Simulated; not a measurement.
# LaHg3N2: what a guessed cell relaxes into, part 2 of 3

Where does this trial cell of LaHg3N2 go when cell and atoms are let free?

DFT PBE, scalar-relativistic, plane waves, PAW. Earlier steps stand in the parts before.

**3. Rough relaxation on the coarse mesh**

Changes to input.yaml since step 2:

```diff
@@ -25 +25,6 @@
   eigenvalues: true
+relax:
+  adjacent_minimum: "off"
+  f_tol: 0.04
+  max_steps: 70
+  cell: { stress_tol: 0.4 }
```

On the command line:

```
$ dft run input.yaml --threads 1 --pin off --max-ram 2560MiB --backend cpu --events-out ev --progress --plain --runs-dir out
```

The log of the run:

```text
Warning: RAYON_NUM_THREADS=1 ignored (pool sized by the plan → 1); use --threads N
Engine: dft, aarch64-unknown-linux-gnu
Pseudopotentials: kind: paw
Pseudopotential: La, paw, valence charge 11, recommended cutoff 420 eV (normal), La.paw
Pseudopotential: Hg, paw, valence charge 20, recommended cutoff 420 eV (normal), Hg.paw
Pseudopotential: N, paw, valence charge 5, recommended cutoff 420 eV (normal), N.paw
Functional definition: PBE
  parameter kappa = 0.804
  parameter beta = 0.06672455060314922
  exchange = pbe_x(kappa = kappa, mu = beta*pi^2/3)
  correlation = pbe_c(beta = beta)
Crystal: 6 atoms, lattice volume = 141.100 Å³
Basis set: ecut = 420 eV, 2777 PW (Γ), exchange–correlation on 80×80×72 points (8 copies of the dense FFT grid, shifted against one another)
Bands: 49, of which v1, the nominal top of the filled ones, is band 41 counted from 1 (40 counted from 0)
Symmetry: 24 space group operations
Space group: P6/mmm (ITA 191), of the structure as read, at distance tolerance 5.2e-5 Å
k-points: 9 of 36
Non-local potential: La, projectors of the file, l = 0: 3, l = 1: 2, l = 2: 2, l = 3: 3
Non-local potential: Hg, projectors of the file, l = 0: 3, l = 1: 2, l = 2: 2, l = 3: 1
Non-local potential: N, projectors of the file, l = 0: 2, l = 1: 2, l = 2: 1
PAW form: soft (Blöchl's): semilocal exchange-correlation on the pseudo side does not see the compensation charge
PAW one-centre angular grid: La, 590 points (default); XC on 64 Gauss nodes
PAW one-centre angular grid: Hg, 590 points (default); XC on 64 Gauss nodes
PAW one-centre angular grid: N, 110 points (default); XC on 64 Gauss nodes
Initial density: superposition of atomic densities (neutral atoms: chi_scale 0, normalization atom), corrected by the library's trained network
Initial wavefunctions: pseudopotential atomic-orbital guess
Functional: x = pbe(κ = 0.804, μ = 0.2195149727645171), c = pbe(β = 0.06672455060314922)
SCF iter   1: F=—  HF=-48452.132983 eV  |F-HF|=—  |Δ(HF+E_count)|=         —  Δρ=3.53e-3  dr2=4.95e-2  ethr=1.77e-3  ⟨swp⟩=6.0  Hψ=1384  notcnv=0
preconditioner: auto → Kerker (q_TF=auto, 2.487 Å⁻¹)  [metal: Δε(μ)=0.063 eV  Ē_g=7.848 eV  σ=0.100 eV  W_gap=0.33  n_scr=26 (ndim 8)  ℏωp=23.2 eV  f_vac=0.000  D(μ)=11.75/eV (n_scr^D=136)]
SCF iter   2: F=—  HF=-48452.134137 eV  |F-HF|=—  |Δ(HF+E_count)|=   1.15e-3  Δρ=1.78e-3  dr2=1.52e-2  ethr=6.11e-5  ⟨swp⟩=1.3  Hψ=517  notcnv=0
SCF iter   3: F=—  HF=-48452.133592 eV  |F-HF|=—  |Δ(HF+E_count)|=   5.45e-4  Δρ=1.06e-3  dr2=2.01e-3  ethr=1.88e-5  ⟨swp⟩=2.0  Hψ=477  notcnv=0
SCF iter   4: F=—  HF=-48452.133535 eV  |F-HF|=—  |Δ(HF+E_count)|=   5.72e-5  Δρ=6.23e-4  dr2=1.47e-3  ethr=2.48e-6  ⟨swp⟩=2.2  Hψ=652  notcnv=0
SCF iter   5: F=—  HF=-48452.133458 eV  |F-HF|=—  |Δ(HF+E_count)|=   7.72e-5  Δρ=3.16e-4  dr2=4.21e-4  ethr=1.81e-6  ⟨swp⟩=1.2  Hψ=433  notcnv=0
SCF iter   6: F=—  HF=-48452.133428 eV  |F-HF|=—  |Δ(HF+E_count)|=   3.01e-5  Δρ=1.16e-4  dr2=5.47e-5  ethr=5.20e-7  ⟨swp⟩=1.6  Hψ=437  notcnv=0
SCF iter   7: F=—  HF=-48452.133418 eV  |F-HF|=—  |Δ(HF+E_count)|=   1.00e-5  Δρ=3.82e-5  dr2=4.98e-6  ethr=6.76e-8  ⟨swp⟩=2.0  Hψ=484  notcnv=0
SCF iter   8: F=—  HF=-48452.133417 eV  |F-HF|=—  |Δ(HF+E_count)|=   4.54e-7  Δρ=5.38e-6  dr2=1.03e-7  ethr=6.15e-9  ⟨swp⟩=2.0  Hψ=625  notcnv=0
SCF iter   9: F=-48452.133417 eV  HF=-48452.133417 eV  |F-HF|=4.82e-9  |Δ(HF+E_count)|=   1.05e-8  Δρ=1.44e-6  dr2=6.28e-9  ethr=1.23e-10  ⟨swp⟩=7.2  Hψ=1529  notcnv=0
SCF 1 converged in 9 iterations: F = -48452.133417 eV  dr2 = 6.28e-9
relax step   1: F+E_penalty+E_count = -48452.13341705 eV  Δ(F+E_penalty+E_count) = +0.000e0 eV  max|allowed force component| = 7.401e-17 eV/Å  Δτ_max = 0.0000 Å  P = -10.054 GPa  Ω = 141.100 Å³  (9 SCF iters, dr2 threshold 1.00e-7 eV, accepted)
Crystal: 6 atoms, lattice volume = 124.275 Å³
Basis set: ecut = 420 eV, 2427 PW (Γ), exchange–correlation on 80×80×72 points (8 copies of the dense FFT grid, shifted against one another)
Initial density: handed on by an earlier stage of this run
Initial wavefunctions: those handed on with the density
iter 1 solved again at ethr=7.10e-4 eV; its pass at ethr=3.10e-3 eV (dr2=5.75e-1 eV) is discarded
SCF iter   1: F=—  HF=-48453.152664 eV  |F-HF|=—  |Δ(HF+E_count)|=         —  Δρ=1.27e-2  dr2=5.78e-1  ethr=7.10e-4  ⟨swp⟩=1.0  Hψ=2180  notcnv=0
preconditioner: auto → Kerker (q_TF=auto, 2.540 Å⁻¹)  [metal: Δε(μ)=0.091 eV  Ē_g=7.994 eV  σ=0.100 eV  W_gap=0.46  n_scr=26 (ndim 8)  ℏωp=24.7 eV  f_vac=0.000  D(μ)=7.00/eV (n_scr^D=70)]
SCF iter   2: F=—  HF=-48453.067239 eV  |F-HF|=—  |Δ(HF+E_count)|=   8.54e-2  Δρ=6.97e-3  dr2=2.35e-1  ethr=7.10e-4  ⟨swp⟩=2.1  Hψ=522  notcnv=0
SCF iter   3: F=—  HF=-48453.011078 eV  |F-HF|=—  |Δ(HF+E_count)|=   5.62e-2  Δρ=1.99e-3  dr2=1.11e-2  ethr=2.90e-4  ⟨swp⟩=2.1  Hψ=576  notcnv=0  defer=1
SCF iter   4: F=—  HF=-48453.009088 eV  |F-HF|=—  |Δ(HF+E_count)|=   1.99e-3  Δρ=4.92e-4  dr2=3.73e-4  ethr=1.37e-5  ⟨swp⟩=2.0  Hψ=560  notcnv=0  defer=4
SCF iter   5: F=—  HF=-48453.009132 eV  |F-HF|=—  |Δ(HF+E_count)|=   4.41e-5  Δρ=1.62e-4  dr2=5.19e-5  ethr=4.60e-7  ⟨swp⟩=2.3  Hψ=647  notcnv=0  defer=14
SCF iter   6: F=—  HF=-48453.009136 eV  |F-HF|=—  |Δ(HF+E_count)|=   3.75e-6  Δρ=4.46e-5  dr2=2.68e-6  ethr=6.41e-8  ⟨swp⟩=2.0  Hψ=566  notcnv=0  defer=14
SCF iter   7: F=-48453.009137 eV  HF=-48453.009137 eV  |F-HF|=9.82e-8  |Δ(HF+E_count)|=   6.82e-7  Δρ=1.30e-5  dr2=2.60e-7  ethr=7.41e-10  ⟨swp⟩=8.9  Hψ=2168  notcnv=0
SCF 2 converged in 7 iterations: F = -48453.009137 eV  dr2 = 2.60e-7
relax step   2: F+E_penalty+E_count = -48453.00913662 eV  Δ(F+E_penalty+E_count) = -8.757e-1 eV  max|allowed force component| = 8.018e-17 eV/Å  Δτ_max = 0.0000 Å  P = -5.108 GPa  Ω = 124.275 Å³  energy of the carried Pulay correction = +1.668e-2 eV  (7 SCF iters, dr2 threshold 6.00e-7 eV, accepted)
Crystal: 6 atoms, lattice volume = 115.465 Å³
Basis set: ecut = 420 eV, 2283 PW (Γ), exchange–correlation on 80×80×72 points (8 copies of the dense FFT grid, shifted against one another)
iter 1 solved again at ethr=3.02e-4 eV; its pass at ethr=3.10e-3 eV (dr2=2.44e-1 eV) is discarded
SCF iter   1: F=—  HF=-48453.370158 eV  |F-HF|=—  |Δ(HF+E_count)|=         —  Δρ=8.20e-3  dr2=2.46e-1  ethr=3.02e-4  ⟨swp⟩=1.0  Hψ=2068  notcnv=0
preconditioner: auto → Kerker (q_TF=auto, 2.572 Å⁻¹)  [metal: Δε(μ)=0.020 eV  Ē_g=8.442 eV  σ=0.100 eV  W_gap=0.11  n_scr=26 (ndim 8)  ℏωp=25.6 eV  f_vac=0.000  D(μ)=5.51/eV (n_scr^D=46)]
SCF iter   2: F=—  HF=-48453.332057 eV  |F-HF|=—  |Δ(HF+E_count)|=   3.81e-2  Δρ=4.86e-3  dr2=1.08e-1  ethr=3.02e-4  ⟨swp⟩=2.0  Hψ=522  notcnv=0
SCF iter   3: F=—  HF=-48453.304599 eV  |F-HF|=—  |Δ(HF+E_count)|=   2.75e-2  Δρ=1.18e-3  dr2=3.15e-3  ethr=1.33e-4  ⟨swp⟩=2.0  Hψ=631  notcnv=0
SCF iter   4: F=—  HF=-48453.303971 eV  |F-HF|=—  |Δ(HF+E_count)|=   6.28e-4  Δρ=2.40e-4  dr2=9.87e-5  ethr=3.89e-6  ⟨swp⟩=2.4  Hψ=768  notcnv=0
SCF iter   5: F=—  HF=-48453.304001 eV  |F-HF|=—  |Δ(HF+E_count)|=   3.05e-5  Δρ=5.97e-5  dr2=3.23e-6  ethr=1.22e-7  ⟨swp⟩=2.0  Hψ=749  notcnv=0
SCF iter   6: F=-48453.304003 eV  HF=-48453.304003 eV  |F-HF|=5.24e-8  |Δ(HF+E_count)|=   1.88e-6  Δρ=1.09e-5  dr2=1.31e-7  ethr=7.41e-10  ⟨swp⟩=8.2  Hψ=2093  notcnv=0
SCF 3 converged in 6 iterations: F = -48453.304003 eV  dr2 = 1.31e-7
relax step   3: F+E_penalty+E_count = -48453.30400312 eV  Δ(F+E_penalty+E_count) = -2.949e-1 eV  max|allowed force component| = 2.159e-17 eV/Å  Δτ_max = 0.0000 Å  P = -0.606 GPa  Ω = 115.465 Å³  energy of the carried Pulay correction = +2.604e-2 eV  (6 SCF iters, dr2 threshold 6.00e-7 eV, accepted)
Crystal: 6 atoms, lattice volume = 111.721 Å³
Basis set: ecut = 420 eV, 2197 PW (Γ), exchange–correlation on 80×80×72 points (8 copies of the dense FFT grid, shifted against one another)
iter 1 solved again at ethr=1.32e-4 eV; its pass at ethr=3.10e-3 eV (dr2=1.07e-1 eV) is discarded
SCF iter   1: F=—  HF=-48453.465768 eV  |F-HF|=—  |Δ(HF+E_count)|=         —  Δρ=6.36e-3  dr2=1.07e-1  ethr=1.32e-4  ⟨swp⟩=1.1  Hψ=2103  notcnv=0
preconditioner: auto → Kerker (q_TF=auto, 2.586 Å⁻¹)  [metal: Δε(μ)=0.056 eV  Ē_g=8.660 eV  σ=0.100 eV  W_gap=0.31  n_scr=26 (ndim 8)  ℏωp=26.1 eV  f_vac=0.000  D(μ)=5.72/eV (n_scr^D=56)]
SCF iter   2: F=—  HF=-48453.449653 eV  |F-HF|=—  |Δ(HF+E_count)|=   1.61e-2  Δρ=3.88e-3  dr2=4.98e-2  ethr=1.32e-4  ⟨swp⟩=2.0  Hψ=484  notcnv=0
SCF iter   3: F=—  HF=-48453.436474 eV  |F-HF|=—  |Δ(HF+E_count)|=   1.32e-2  Δρ=8.97e-4  dr2=9.89e-4  ethr=6.15e-5  ⟨swp⟩=2.0  Hψ=591  notcnv=0
SCF iter   4: F=—  HF=-48453.436388 eV  |F-HF|=—  |Δ(HF+E_count)|=   8.67e-5  Δρ=2.01e-4  dr2=6.65e-5  ethr=1.22e-6  ⟨swp⟩=2.2  Hψ=814  notcnv=0
SCF iter   5: F=—  HF=-48453.436428 eV  |F-HF|=—  |Δ(HF+E_count)|=   3.99e-5  Δρ=7.21e-5  dr2=5.23e-6  ethr=8.21e-8  ⟨swp⟩=2.0  Hψ=578  notcnv=0
SCF iter   6: F=-48453.436429 eV  HF=-48453.436429 eV  |F-HF|=2.03e-7  |Δ(HF+E_count)|=   1.60e-6  Δρ=1.71e-5  dr2=5.89e-7  ethr=7.41e-10  ⟨swp⟩=7.8  Hψ=2170  notcnv=0
SCF 4 converged in 6 iterations: F = -48453.436429 eV  dr2 = 5.89e-7
relax step   4: F+E_penalty+E_count = -48453.43642896 eV  Δ(F+E_penalty+E_count) = -1.324e-1 eV  max|allowed force component| = 7.401e-17 eV/Å  Δτ_max = 0.0000 Å  P = +1.704 GPa  Ω = 111.721 Å³  energy of the carried Pulay correction = +2.990e-2 eV  (6 SCF iters, dr2 threshold 6.00e-7 eV, accepted)
Crystal: 6 atoms, lattice volume = 112.103 Å³
Basis set: ecut = 420 eV, 2209 PW (Γ), exchange–correlation on 80×80×72 points (8 copies of the dense FFT grid, shifted against one another)
iter 1 solved again at ethr=1.73e-5 eV; its pass at ethr=3.10e-3 eV (dr2=1.40e-2 eV) is discarded
SCF iter   1: F=—  HF=-48453.480722 eV  |F-HF|=—  |Δ(HF+E_count)|=         —  Δρ=3.94e-3  dr2=1.45e-2  ethr=1.73e-5  ⟨swp⟩=2.1  Hψ=2338  notcnv=0
preconditioner: auto → Kerker (q_TF=auto, 2.584 Å⁻¹)  [metal: Δε(μ)=0.059 eV  Ē_g=8.737 eV  σ=0.100 eV  W_gap=0.31  n_scr=32 (ndim 8)  ℏωp=26.0 eV  f_vac=0.000  D(μ)=7.15/eV (n_scr^D=70)]
SCF iter   2: F=—  HF=-48453.478379 eV  |F-HF|=—  |Δ(HF+E_count)|=   2.34e-3  Δρ=2.11e-3  dr2=5.61e-3  ethr=1.73e-5  ⟨swp⟩=2.0  Hψ=512  notcnv=0
SCF iter   3: F=—  HF=-48453.476880 eV  |F-HF|=—  |Δ(HF+E_count)|=   1.50e-3  Δρ=5.33e-4  dr2=6.18e-4  ethr=6.92e-6  ⟨swp⟩=2.0  Hψ=659  notcnv=0
SCF iter   4: F=—  HF=-48453.476727 eV  |F-HF|=—  |Δ(HF+E_count)|=   1.52e-4  Δρ=1.78e-4  dr2=4.93e-5  ethr=7.63e-7  ⟨swp⟩=2.1  Hψ=761  notcnv=0
SCF iter   5: F=—  HF=-48453.476732 eV  |F-HF|=—  |Δ(HF+E_count)|=   5.26e-6  Δρ=3.85e-5  dr2=1.86e-6  ethr=6.09e-8  ⟨swp⟩=2.0  Hψ=702  notcnv=0
SCF iter   6: F=-48453.476733 eV  HF=-48453.476733 eV  |F-HF|=1.25e-7  |Δ(HF+E_count)|=   6.93e-7  Δρ=9.58e-6  dr2=2.02e-7  ethr=7.41e-10  ⟨swp⟩=7.0  Hψ=2199  notcnv=0
SCF 5 converged in 6 iterations: F = -48453.476733 eV  dr2 = 2.02e-7
relax step   5: F+E_penalty+E_count = -48453.47673306 eV  Δ(F+E_penalty+E_count) = -4.030e-2 eV  max|allowed force component| = 7.093e-17 eV/Å  Δτ_max = 0.0000 Å  P = +1.285 GPa  Ω = 112.103 Å³  energy of the carried Pulay correction = +2.911e-2 eV  (6 SCF iters, dr2 threshold 6.00e-7 eV, accepted)
Crystal: 6 atoms, lattice volume = 113.707 Å³
Basis set: ecut = 420 eV, 2257 PW (Γ), exchange–correlation on 80×80×72 points (8 copies of the dense FFT grid, shifted against one another)
iter 1 solved again at ethr=9.82e-6 eV; its pass at ethr=3.10e-3 eV (dr2=7.96e-3 eV) is discarded
SCF iter   1: F=—  HF=-48453.483104 eV  |F-HF|=—  |Δ(HF+E_count)|=         —  Δρ=1.36e-3  dr2=8.09e-3  ethr=9.82e-6  ⟨swp⟩=2.0  Hψ=2004  notcnv=0
preconditioner: auto → Kerker (q_TF=auto, 2.578 Å⁻¹)  [metal: Δε(μ)=0.202 eV  Ē_g=8.684 eV  σ=0.100 eV  W_gap=0.50  n_scr=32 (ndim 8)  ℏωp=25.8 eV  f_vac=0.000  D(μ)=7.47/eV (n_scr^D=82)]
SCF iter   2: F=—  HF=-48453.481901 eV  |F-HF|=—  |Δ(HF+E_count)|=   1.20e-3  Δρ=8.00e-4  dr2=3.33e-3  ethr=9.82e-6  ⟨swp⟩=1.6  Hψ=451  notcnv=0
SCF iter   3: F=—  HF=-48453.481102 eV  |F-HF|=—  |Δ(HF+E_count)|=   7.98e-4  Δρ=2.37e-4  dr2=1.21e-4  ethr=4.12e-6  ⟨swp⟩=2.0  Hψ=609  notcnv=0
SCF iter   4: F=—  HF=-48453.481088 eV  |F-HF|=—  |Δ(HF+E_count)|=   1.49e-5  Δρ=7.58e-5  dr2=8.60e-6  ethr=1.49e-7  ⟨swp⟩=2.0  Hψ=792  notcnv=0
SCF iter   5: F=—  HF=-48453.481087 eV  |F-HF|=—  |Δ(HF+E_count)|=   8.81e-7  Δρ=2.49e-5  dr2=1.05e-6  ethr=1.06e-8  ⟨swp⟩=2.1  Hψ=717  notcnv=0
SCF iter   6: F=-48453.481087 eV  HF=-48453.481087 eV  |F-HF|=3.44e-8  |Δ(HF+E_count)|=   1.05e-8  Δρ=6.32e-6  dr2=9.03e-8  ethr=7.41e-10  ⟨swp⟩=7.2  Hψ=2049  notcnv=0
SCF 6 converged in 6 iterations: F = -48453.481087 eV  dr2 = 9.03e-8
relax step   6: F+E_penalty+E_count = -48453.48108662 eV  Δ(F+E_penalty+E_count) = -4.354e-3 eV  max|allowed force component| = 8.172e-17 eV/Å  Δτ_max = 0.0000 Å  P = -0.032 GPa  Ω = 113.707 Å³  energy of the carried Pulay correction = +2.723e-2 eV  (6 SCF iters, dr2 threshold 6.00e-7 eV, accepted)
Basis set: ecut = 420 eV, 2257 PW (Γ), exchange–correlation on 80×80×54 points (8 copies of the dense FFT grid, shifted against one another)
Initial wavefunctions: pseudopotential atomic-orbital guess (no wavefunctions were taken with the density)
iter 1 solved again at ethr=2.04e-7 eV; its pass at ethr=3.10e-3 eV (dr2=1.66e-4 eV) is discarded
SCF iter   1: F=—  HF=-48453.470563 eV  |F-HF|=—  |Δ(HF+E_count)|=         —  Δρ=4.38e-4  dr2=3.55e-5  ethr=2.04e-7  ⟨swp⟩=3.2  Hψ=2671  notcnv=0
preconditioner: auto → Kerker (q_TF=auto, 2.578 Å⁻¹)  [metal: Δε(μ)=0.042 eV  Ē_g=8.658 eV  σ=0.100 eV  W_gap=0.23  n_scr=32 (ndim 8)  ℏωp=25.8 eV  f_vac=0.000  D(μ)=7.43/eV (n_scr^D=82)]
SCF iter   2: F=—  HF=-48453.470571 eV  |F-HF|=—  |Δ(HF+E_count)|=   8.36e-6  Δρ=2.23e-4  dr2=7.14e-6  ethr=4.39e-8  ⟨swp⟩=2.1  Hψ=661  notcnv=0
SCF iter   3: F=—  HF=-48453.470612 eV  |F-HF|=—  |Δ(HF+E_count)|=   4.10e-5  Δρ=3.90e-5  dr2=3.16e-7  ethr=8.81e-9  ⟨swp⟩=2.0  Hψ=662  notcnv=0
SCF iter   4: F=—  HF=-48453.470613 eV  |F-HF|=—  |Δ(HF+E_count)|=   6.18e-7  Δρ=2.35e-6  dr2=4.36e-9  ethr=3.90e-10  ⟨swp⟩=2.0  Hψ=680  notcnv=0
iter 5 did not close the SCF: its close was put off for the readings that it lacked (scf_convergence_deferred on its scf_iter line)
SCF iter   5: F=-48453.470613 eV  HF=-48453.470613 eV  |F-HF|=4.22e-10  |Δ(HF+E_count)|=   1.55e-9  Δρ=7.48e-7  dr2=1.03e-9  ethr=5.39e-12  ⟨swp⟩=2.3  Hψ=817  notcnv=0
SCF iter   6: F=-48453.470613 eV  HF=-48453.470613 eV  |F-HF|=2.91e-11  |Δ(HF+E_count)|=  2.91e-11  Δρ=2.34e-7  dr2=1.18e-10  ethr=1.27e-12  ⟨swp⟩=2.0  Hψ=1312  notcnv=0
SCF 7 converged in 6 iterations: F = -48453.470613 eV  dr2 = 1.18e-10
relax step   7: F+E_penalty+E_count = -48453.47061302 eV  Δ(F+E_penalty+E_count) = +1.047e-2 eV  max|allowed force component| = 5.397e-17 eV/Å  Δτ_max = 0.0000 Å  P = -0.158 GPa  Ω = 113.707 Å³  stress off target by 2.27e-1 GPa  SCF on the basis re-selected at this cell (its energy is not comparable with the rows above)  (6 SCF iters)
basis re-selected at this cell: Δ(F+E_penalty+E_count) = +1.047e-2 eV, ΔP = -0.126 GPa vs the last step (what re-selecting the basis moved, of the pressure what is left beyond the Pulay correction that the steps carried, after the strain that the cell walked since its last selection, with what the two solves' SCF thresholds leave and, on support functions, any second-order correction that the steps lacked; it is no measure of the basis error at this ecutwfc). The dense FFT grid was sized anew with the basis: this SCF ran on 40×40×27 points, the steps before it on 40×40×36, so part of this shift can come from that change (see relax.cell in the input reference). This SCF's stress stands 2.27e-1 GPa from its target on what of the cell is left free (relax.cell.stress_tol is 4.00e-1 GPa) and its largest allowed force component is 5.40e-17 eV/Å (relax.f_tol is 4.00e-2 eV/Å): within both
SCF converged after 6 iterations
Free energy (F): -48453.470613 eV
Harris-Foulkes:  -48453.470613 eV  (|F-HF|=2.91e-11)
Internal energy: -48453.433486 eV  (E = F + TS)
E sigma→0 (E₀):  -48453.452050 eV
Entropy (-TS):   -0.037127 eV (-6.188 meV/atom)
Fermi energy:    14.029330 eV
--- Per-component energies (eV) ---
  E_band       = -1160.442841
  E_kinetic    = 2244.727048
  E_local      = -9315.406217  (includes V_loc(G=0)·N_el)
  E_nonlocal   = 405.718995
  E_hartree    = 4002.864105
  E_xc         = -917.424021
  E_vxc        = -1082.936465  (∫ρ·V_xc dr)
  E_paw        = -35499.273496  (= ΣΔE_a)
  E_vpaw       = -1418.277391  (= ΣTr[D̂ρ^β])
  E_aug_tail   = 0.003050  (compensation charges beyond the density's cutoff)
  E_ewald      = -9374.642951
  E_smearing   = -0.037127  (= −TS)
  E_closure    = -0.000000  (closes the sum)
  Σ components = -48453.470613   (vs F -48453.470613, Δ=0.00e0)
--- Forces (eV/Å), atoms counted from 1 ---
  atom   1  La     0.00000000     0.00000000     0.00000000
  atom   2  Hg    -0.00000000     0.00000000     0.00000000
  atom   3  Hg    -0.00000000     0.00000000     0.00000000
  atom   4  Hg    -0.00000000     0.00000000     0.00000000
  atom   5  N     -0.00000000     0.00000000     0.00000000
  atom   6  N      0.00000000    -0.00000000    -0.00000000
  max |Σ_I F_I| component: 1.85e-17 eV/Å
--- Stress (GPa, compression-positive) ---
       -0.123046       0.000000       0.000000
       -0.000000      -0.123046      -0.000000
        0.000000      -0.000000      -0.227490
  P = ⅓ Tr σ = -0.1579 GPa (-1.579 kbar)
--- Band table (eV; the first three rows and the last of 9) ---
  k-point 0: bands = ["-100.9083", "-100.9040", "-100.9040", "-49.4521", "-49.4478", "-49.4478", "-49.3984", "-49.3425", "-49.3425", "-49.2794", "-49.2688", "-49.2688", "-19.0462", "-2.7149", "-2.7149", "-2.4788", "0.1794", "1.3979", "5.3083", "5.7039", "5.7039", "5.7333", "6.2021", "6.7799", "6.7799", "7.0055", "7.0055", "7.6338", "7.6338", "7.6781", "7.9168", "7.9168", "8.7525", "10.0337", "11.1868", "11.2680", "11.2680", "12.3406", "12.3406", "14.4877", "15.0053", "15.0637", "15.0637", "15.4524", "15.5694", "15.5694", "15.6004", "15.7419", "15.9173"]
  k-point 1: bands = ["-100.9083", "-100.9040", "-100.9040", "-49.4521", "-49.4478", "-49.4478", "-49.3984", "-49.3424", "-49.3424", "-49.2798", "-49.2691", "-49.2691", "-19.0308", "-2.7245", "-2.6972", "-2.6972", "0.5108", "1.1730", "4.9989", "5.7533", "5.7533", "6.3950", "6.5510", "6.7167", "6.7167", "7.3594", "7.3594", "7.6412", "7.6877", "7.6877", "7.8389", "7.8389", "8.3816", "8.7532", "11.1447", "11.1447", "12.0827", "12.6837", "12.6837", "13.5472", "14.3543", "14.3543", "15.1523", "15.1523", "15.4494", "15.6349", "15.6525", "15.8539", "15.8539"]
  k-point 2: bands = ["-100.9083", "-100.9040", "-100.9040", "-49.4521", "-49.4478", "-49.4478", "-49.3984", "-49.3424", "-49.3424", "-49.2802", "-49.2695", "-49.2695", "-19.0153", "-2.9529", "-2.6795", "-2.6795", "0.9317", "0.9828", "4.4879", "5.7942", "5.7942", "6.5451", "6.6512", "6.6512", "7.5759", "7.5759", "7.6048", "7.7781", "7.7820", "7.7837", "7.7837", "8.0245", "8.0245", "8.7539", "10.2473", "10.8973", "10.8973", "12.8260", "12.8260", "13.9425", "13.9425", "14.2942", "14.2942", "15.5090", "15.6625", "15.6683", "15.7594", "15.7594", "15.9156"]
  k-point 8: bands = ["-100.9062", "-100.9062", "-100.9040", "-49.4386", "-49.4272", "-49.4272", "-49.3933", "-49.3933", "-49.3517", "-49.2748", "-49.2748", "-49.2694", "-19.0152", "-2.9201", "-2.7007", "-2.7007", "1.0275", "1.0275", "5.9229", "5.9229", "6.2015", "6.6624", "6.6726", "6.6726", "7.0183", "7.0183", "7.4442", "7.4765", "7.5656", "7.5656", "7.7017", "7.7017", "7.9116", "8.2252", "8.2252", "11.2366", "11.8800", "12.6215", "12.6215", "13.8791", "14.4376", "14.4376", "15.4926", "15.5127", "15.5127", "15.6436", "15.7390", "15.7390", "15.7993"]
--- Relaxed structure (6 steps of the walk, 6 accepted, 1 SCFs on fresh bases) ---
  F+E_penalty+E_count = -48453.47061302 eV   max|allowed force component| = 5.397e-17 eV/Å   (the final SCF, on the basis selected at the relaxed cell)
  cell:  # Å, volume = 113.7075 Å³
    - [5.730841142268908, 0.0, 0.0]
    - [-2.865420571134454, 4.963054014257905, 0.0]
    - [0.0, 0.0, 3.997805419645393]
  atoms:
    - { symbol: La, position: [2.0085750034457743e-34, 2.6926166106107907e-34, 0.0] }
    - { symbol: Hg, position: [0.5, 5.094812323312864e-36, 0.5000000000000001] }
    - { symbol: Hg, position: [0.0, 0.5, 0.5000000000000001] }
    - { symbol: Hg, position: [0.5, 0.5, 0.5000000000000001] }
    - { symbol: N, position: [0.33333333333333337, 0.6666666666666667, 0.0] }
    - { symbol: N, position: [0.6666666666666667, 0.33333333333333337, 0.0] }
```

Run time: 24 s. Hardware: 1 thread of Arm Neoverse V2, shared host; peak memory 0.42 GiB.

Step by step:

| step | E - E(step 1) (eV/cell) | largest force component (eV/Å) | pressure (GPa) | volume (Å³) |
| --- | --- | --- | --- | --- |
| 1 | 0.0000 | 0.0000 | -10.05 | 141.10 |
| 2 | -0.8757 | 0.0000 | -5.11 | 124.28 |
| 3 | -1.1706 | 0.0000 | -0.61 | 115.47 |
| 4 | -1.3030 | 0.0000 | 1.70 | 111.72 |
| 5 | -1.3433 | 0.0000 | 1.29 | 112.10 |
| 6 | -1.3477 | 0.0000 | -0.03 | 113.71 |
| 7 | -1.3372 | 0.0000 | -0.16 | 113.71 |

Step 1 is the start. Step 7 repeats the geometry before it on a plane-wave basis chosen anew for that cell, so its energy need not be comparable with the rows above.

|  | before | after | change |
| --- | --- | --- | --- |
| a (Å) | 5.816 | 5.731 | -1.5 % |
| b (Å) | 5.816 | 5.731 | -1.5 % |
| c (Å) | 4.816 | 3.998 | -17.0 % |
| volume (Å³/atom) | 23.52 | 18.95 | -19.4 % |
| shortest distance (Å) | 2.908 | 2.595 | -10.8 % |
| space group (0.01 Å) | P6/mmm | P6/mmm | same |

The run keeps the 24 symmetry operations of the start, so it could not have lowered the symmetry.

[end of part 2 of 3]
